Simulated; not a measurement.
# BaSn2: response to strain

Aim: deform BaSn2 (equal xx and yy strain of +1 %) and compute stress, forces and field gradients with LAPW, PAW and all-electron datasets made for the crystal.

Computed with an electronic-structure code (DFT LDA, scalar-relativistic, unless a step's input says otherwise).

## Step 1: Starting point

It takes space group P-3m1 (No. 164, trigonal). The conventional cell has a = 4.652 Å, b = 4.652 Å, c = 5.546 Å, α = 90.00°, β = 90.00°, γ = 120.00°. Ba (site symmetry -3m) has 6 Sn at 3.47 Å in its first shell of neighbours. Around Sn (site symmetry 3m) lie 3 Sn at 2.92 Å and 3 Ba at 3.47 Å.

Structure file:

```cif
data_structure
_symmetry_space_group_name_H-M 'P-3m1'
_symmetry_Int_Tables_number 164
_cell_length_a 4.6520
_cell_length_b 4.6520
_cell_length_c 5.5460
_cell_angle_alpha 90.000
_cell_angle_beta 90.000
_cell_angle_gamma 120.000
_cell_volume 103.94
loop_
_atom_site_label
_atom_site_type_symbol
_atom_site_symmetry_multiplicity
_atom_site_Wyckoff_symbol
_atom_site_fract_x
_atom_site_fract_y
_atom_site_fract_z
_atom_site_occupancy
Ba1 Ba 1 b 0.00000 0.00000 0.50000 1
Sn1 Sn 2 d 0.66667 0.33333 0.89694 1
```

The file gives the conventional cell by its symmetry; the runs use the cell typed in the input.

Atoms are numbered in the order of the input: Ba1, Sn2, Sn3.

## Step 2: The deformed structure

Space group P-3m1 before, P-3m1 after.

## Step 3: Full-potential LAPW

The input, input.yaml:

```yaml
crystal:
  lattice:
    - [4.6985199219, 0.0, 0.0]
    - [-2.349259961, 4.0690376126, 0.0]
    - [0.0, 0.0, 5.546]
  atoms:
    - { symbol: Ba, position: [0.0, 0.0, 0.5] }
    - { symbol: Sn, position: [0.6666666667, 0.3333333333, 0.89694] }
    - { symbol: Sn, position: [0.3333333333, 0.6666666667, 0.10306] }
kpoints:
  mp_grid: { grid: [8, 8, 6] }
  band_path:
    path:
      - [0.0, 0.0, 0.0]
      - [0.5, 0.0, 0.0]
      - [0.3333333333, 0.3333333333, 0.0]
      - [0.0, 0.0, 0.0]
      - [0.0, 0.0, 0.5]
      - [0.5, 0.0, 0.5]
      - [0.3333333333, 0.3333333333, 0.5]
      - [0.0, 0.0, 0.5]
      - [0.5, 0.0, 0.5]
    npoints: 5
scf:
  occupations: { method: fermi_dirac, width: 0.08 }
hamiltonian:
  xc: lda
  pseudopotentials: { kind: all_electron, lapw: { basis_error: 0.0005 } }
output:
  forces: true
  stress: true
  eigenvalues: true
```

On the command line:

```
dft run input.yaml --threads 1 --pin off --max-ram 4096MiB --backend cpu --events-out ev --progress --plain --runs-dir out
```

Log (excerpt; [...] marks lines left out):

```text
LAPW: plane waves up to 8.017 Å⁻¹, error target 5.0e-4 eV per atom; small_component_spin mean_spin; Sn in spheres of 1.472 Å, 22 of its electrons in bands, Dirac shells []; Ba in spheres of 1.472 Å, 28 of its electrons in bands, Dirac shells []
[...]
Pseudopotentials: kind: all_electron
Pseudopotential: Ba, LAPW, valence charge 28, Koelling and Harmon's equation, gaussian nucleus
Pseudopotential: Sn, LAPW, valence charge 22, Koelling and Harmon's equation, gaussian nucleus
Functional definition: SPW92
[...]
Crystal: 3 atoms, lattice volume = 106.031 Å³
Basis set: ecut = 244.90505764469646 eV, 909 PW (Γ), exchange–correlation at level 2
Bands: 44, of which v1, the nominal top of the filled ones, is band 36 counted from 1 (35 counted from 0)
Symmetry: 12 space group operations
Space group: P-3m1 (ITA 164), of the structure as read, at distance tolerance 4.7e-5 Å
k-points: 50 of 384
[...]
SCF iter   1: F=—  HF=-557094.413823 eV  |F-HF|=—  |Δ(HF+E_count)|=         —  Δρ=1.28e-2  dr2=2.80e-1  ethr=3.89e-4  ⟨swp⟩=2.8  Hψ=14202  notcnv=0
[...]
the basis was enlarged: its passes take 211.2 KiB over the memory plan, 1 of 1 planned eigensolver slots
[...]
SCF iter   8: F=-557094.300068 eV  HF=-557094.300068 eV  |F-HF|=2.35e-8  |Δ(HF+E_count)|=   1.03e-7  Δρ=1.98e-6  dr2=6.21e-9  ethr=9.11e-10  ⟨swp⟩=3.0  Hψ=6620  notcnv=0
[...]
the search or the solves at the SCF's close seem to have found levels that the self-consistency loop had missed (the run counts 1). By its estimate they hold under 1e-12 electrons; where the run keeps them, the occupations were computed again with them
NSCF: frozen V_eff on 41 k-points
SCF converged after 8 iterations
Free energy (F): -557094.300068 eV
[...]
E sigma→0 (E₀):  -557094.296318 eV
Entropy (-TS):   -0.007501 eV (-2.500 meV/atom)
Fermi energy:    11.420345 eV
[...]
--- Forces (eV/Å), atoms counted from 1 ---
  atom   1  Ba     0.00000000     0.00000000     0.00000000
  atom   2  Sn    -0.00000000    -0.00000000    -0.00710663
  atom   3  Sn     0.00000000     0.00000000     0.00710663
[...]
--- Stress (GPa, compression-positive) ---
       -2.146354      -0.000000      -0.000000
        0.000000      -2.146354       0.000000
       -0.000000       0.000000      -2.250307
  P = ⅓ Tr σ = -2.1810 GPa (-21.810 kbar)
--- Band table (eV; the first three rows and the last of 50) ---
[...]
```

Run time: 60 s. Hardware: 1 thread of Arm Neoverse V2, shared host; peak memory 0.56 GiB.

Read from it: pressure -2.18 GPa; no gap; largest force 0.007 eV/Å.

## Step 4: Frozen-core PAW

The input, input.yaml:

```yaml
crystal:
  lattice:
    - [4.6985199219, 0.0, 0.0]
    - [-2.349259961, 4.0690376126, 0.0]
    - [0.0, 0.0, 5.546]
  atoms:
    - { symbol: Ba, position: [0.0, 0.0, 0.5] }
    - { symbol: Sn, position: [0.6666666667, 0.3333333333, 0.89694] }
    - { symbol: Sn, position: [0.3333333333, 0.6666666667, 0.10306] }
kpoints:
  mp_grid: { grid: [8, 8, 6] }
scf:
  occupations: { method: fermi_dirac, width: 0.08 }
hamiltonian:
  xc: lda
  pseudopotentials: { kind: paw }
output:
  forces: true
  stress: true
  eigenvalues: true
  efg: { contact_densities: true }
  write_density: true
  write_potential: true
  elf: true
  volumetric_format: npy
```

On the command line:

```
dft run input.yaml --threads 1 --pin off --max-ram 4096MiB --backend cpu --events-out ev --progress --plain --runs-dir out
```

Log (excerpt; [...] marks lines left out):

```text
Sn, Ba: output.efg is read without spin–orbit coupling, which moves field gradients at and beside such atoms by some per cent and up to a factor of two; PAW files take it under magnetization.noncollinear and magnetization.spin_orbit
[...]
Pseudopotentials: kind: paw
Pseudopotential: Ba, paw, valence charge 10, recommended cutoff 420 eV (normal)
Pseudopotential: Sn, paw, valence charge 14, recommended cutoff 420 eV (normal)
Functional definition: SPW92
[...]
Crystal: 3 atoms, lattice volume = 106.031 Å³
Basis set: ecut = 420 eV, 2053 PW (Γ)
Bands: 23, of which v1, the nominal top of the filled ones, is band 19 counted from 1 (18 counted from 0)
Symmetry: 12 space group operations
Space group: P-3m1 (ITA 164), of the structure as read, at distance tolerance 4.7e-5 Å
k-points: 50 of 384
[...]
  atom   2  Sn     0.00000000     0.00000000    -0.00683898
  atom   3  Sn    -0.00000000    -0.00000000     0.00683898
[...]
--- Stress (GPa, compression-positive) ---
       -2.151135      -0.000000      -0.000000
       -0.000000      -2.151135       0.000000
       -0.000000       0.000000      -2.252738
  P = ⅓ Tr σ = -2.1850 GPa (-21.850 kbar)
--- PAW observables at the nuclei: V_zz in 10²¹ V/m², potentials from the cell's mean, atoms counted from 1 ---
  atom   1  Ba V_zz =    +3.670660   η = 0.0000   by run symmetry: allowed
            electrostatic potential = -9623.433386 V   contact ρ = 2057499.833699 e/Å³
  atom   2  Sn V_zz =    -6.848292   η = 0.0000   by run symmetry: allowed
            electrostatic potential = -8172.213443 V   contact ρ = 1231466.552488 e/Å³
  atom   3  Sn V_zz =    -6.848292   η = 0.0000   by run symmetry: allowed
            electrostatic potential = -8172.213443 V   contact ρ = 1231466.552488 e/Å³
--- Band table (eV; the first three rows and the last of 50) ---
[... band rows left out ...]
[...]
```

Run time: 12 s. Hardware: 1 thread of Arm Neoverse V2, shared host; peak memory 0.47 GiB.

In short: pressure -2.19 GPa; no gap; largest force 0.007 eV/Å; Vzz Ba1 3.67 (η = 0.00), Sn2 -6.85 (η = 0.00) (10²¹ V/m²).

Density in a lattice plane of the grid's cell (edges 4.70 and 5.55 Å, at 0.000 of the third edge), which holds Ba.

Ten even steps from '0' (0.03 e/Å³) to '9' (1.34 e/Å³):
```
00000001111111000000
00000000111110000000
00000000111110000000
00000000001000000000
10000000000000000000
33210000000000000123
88642000000000002468
99974100000000014799
46995200000000025996
13896210000000126983
46995200000000025996
99974100000000014799
88642000000000002468
33210000000000000123
10000000000000000000
00000000001000000000
00000000111110000000
00000000111110000000
00000001111111000000
00000001111111000000
```
Columns run along the first of these edges and rows up along the second, over one cell in 20 and 20 even steps from the bottom left corner. Atoms in the plane (fractional): Ba at (0.00, 0.50).

ELF in the same plane.

Values, 12 rows by 10 columns:
```
0.04 0.07 0.21 0.41 0.50 0.51 0.50 0.41 0.21 0.07
0.03 0.04 0.12 0.35 0.49 0.50 0.49 0.35 0.12 0.04
0.38 0.22 0.08 0.18 0.45 0.52 0.45 0.18 0.08 0.22
0.87 0.82 0.43 0.10 0.25 0.41 0.25 0.10 0.43 0.82
0.36 0.76 0.81 0.21 0.09 0.17 0.09 0.21 0.81 0.76
0.04 0.39 0.86 0.33 0.06 0.09 0.06 0.33 0.86 0.39
0.36 0.76 0.81 0.21 0.09 0.17 0.09 0.21 0.81 0.76
0.87 0.82 0.43 0.10 0.25 0.41 0.25 0.10 0.43 0.82
0.38 0.22 0.08 0.18 0.45 0.52 0.45 0.18 0.08 0.22
0.03 0.04 0.12 0.35 0.49 0.50 0.49 0.35 0.12 0.04
0.04 0.07 0.21 0.41 0.50 0.51 0.50 0.41 0.21 0.07
0.06 0.09 0.23 0.42 0.54 0.56 0.54 0.42 0.23 0.09
```
Columns run along the first of these edges and rows up along the second, over one cell in 10 and 12 even steps from the bottom left corner. Atoms in the plane (fractional): Ba at (0.00, 0.50).

Both are smooth fields of the valence electrons: close to the nuclei they are not physical.

The highest ELF values outside the cores: 0.75 beside Sn, off the lines to its neighbours, 1.6 Å from Sn; 0.56 on the Sn–Sn line, 1.5 Å from Sn.

## Step 5: All-electron PAW on datasets made for the crystal

Changes to input.yaml since step 4:

```diff
@@ -15,3 +15,3 @@
   xc: lda
-  pseudopotentials: { kind: paw }
+  pseudopotentials: { kind: all_electron, datasets: crystal }
 output:
@@ -21,5 +21 @@
   efg: { contact_densities: true }
-  write_density: true
-  write_potential: true
-  elf: true
-  volumetric_format: npy
```

On the command line:

```
dft run input.yaml --threads 1 --pin off --max-ram 4096MiB --backend cpu --events-out ev --progress --plain --runs-dir out
```

Log (excerpt; [...] marks lines left out):

```text
[...]
band count auto-derived: 24 (N_el = 38.0; filled up to band 19; 23 by the electrons, moments and atoms)
Sn, Ba: output.efg is read without spin–orbit coupling, which moves field gradients at and beside such atoms by some per cent and up to a factor of two; PAW files take it under magnetization.noncollinear and magnetization.spin_orbit
[...]
Pseudopotentials: kind: all_electron
Pseudopotential: Ba, paw, valence charge 10, recommended cutoff 240 eV (normal), Koelling and Harmon's equation, gaussian nucleus
Pseudopotential: Sn, paw, valence charge 14, recommended cutoff 240 eV (normal), Koelling and Harmon's equation, gaussian nucleus
Functional definition: SPW92
[...]
Crystal: 3 atoms, lattice volume = 106.031 Å³
Basis set: ecut = 240 eV, 885 PW (Γ)
Bands: 24, of which v1, the nominal top of the filled ones, is band 19 counted from 1 (18 counted from 0)
[...]
  atom   2  Sn     0.00000000     0.00000000    -0.00718787
  atom   3  Sn    -0.00000000    -0.00000000     0.00718787
[...]
--- Stress (GPa, compression-positive) ---
       -2.146966       0.000000      -0.000000
        0.000000      -2.146966       0.000000
       -0.000000       0.000000      -2.251075
  P = ⅓ Tr σ = -2.1817 GPa (-21.817 kbar)
--- PAW observables at the nuclei: V_zz in 10²¹ V/m², potentials from the cell's mean, atoms counted from 1 ---
  atom   1  Ba V_zz =    +3.730506   η = 0.0000   by run symmetry: allowed
            electrostatic potential = -9618.479909 V   contact ρ = 2057085.390975 e/Å³
  atom   2  Sn V_zz =    -6.802714   η = 0.0000   by run symmetry: allowed
            electrostatic potential = -8168.212932 V   contact ρ = 1231349.121046 e/Å³
  atom   3  Sn V_zz =    -6.802714   η = -0.0000   by run symmetry: allowed
            electrostatic potential = -8168.212932 V   contact ρ = 1231349.121046 e/Å³
--- Band table (eV; the first three rows and the last of 50) ---
[... band rows left out ...]
[...]
```

It took 14 s on 1 thread of Arm Neoverse V2, shared host; peak memory 0.57 GiB.

In short: pressure -2.18 GPa; no gap; largest force 0.007 eV/Å; Vzz Ba1 3.73 (η = 0.00), Sn2 -6.80 (η = 0.00) (10²¹ V/m²).

## Step 6: Stress and forces compared

Stress (GPa, compression positive):

```csv
method,xx,yy,zz,yz,xz,xy
LAPW,-2.15,-2.15,-2.25,0.00,0.00,0.00
PAW,-2.15,-2.15,-2.25,0.00,0.00,0.00
crystal datasets,-2.15,-2.15,-2.25,0.00,0.00,0.00
```

Forces (eV/Å):

```csv
atom,LAPW x,LAPW y,LAPW z,PAW x,PAW y,PAW z,crystal datasets x,crystal datasets y,crystal datasets z
Ba1,0.000,0.000,0.000,0.000,0.000,0.000,0.000,0.000,0.000
Sn2,0.000,0.000,-0.007,0.000,0.000,-0.007,0.000,0.000,-0.007
Sn3,0.000,0.000,0.007,0.000,0.000,0.007,0.000,0.000,0.007
```

```
          method  pressure (GPa)  largest force (eV/Å)  Vzz Ba1 (10²¹ V/m²)  Vzz Sn2 (10²¹ V/m²)  SCF cycles, by the record's count
            LAPW           -2.18                 0.007                    –                    –                                  8
             PAW           -2.19                 0.007                 3.67                -6.85                                  7
crystal datasets           -2.18                 0.007                 3.73                -6.80                                  8
```

## Step 7: Outcome

| quantity | value |
| --- | --- |
| pressure | LAPW -2.18, PAW -2.19, crystal datasets -2.18 GPa |
| largest shear or deviatoric stress (LAPW) | 0.07 GPa |

The largest part of the stress beyond the pressure is 0.07 GPa in size, in the zz component; the atoms are carried along and not relaxed. No run of the undeformed cell stands beside it, so pressure and stress hold what the given cell had before the change, as far as its symmetry allows. PAW: stress within 0.01 GPa of LAPW. Crystal datasets: stress within 0.01 GPa of LAPW. Spin-orbit coupling is left out, though the cell holds Ba; in elements this heavy it can shift bands and gaps by tenths of an eV.
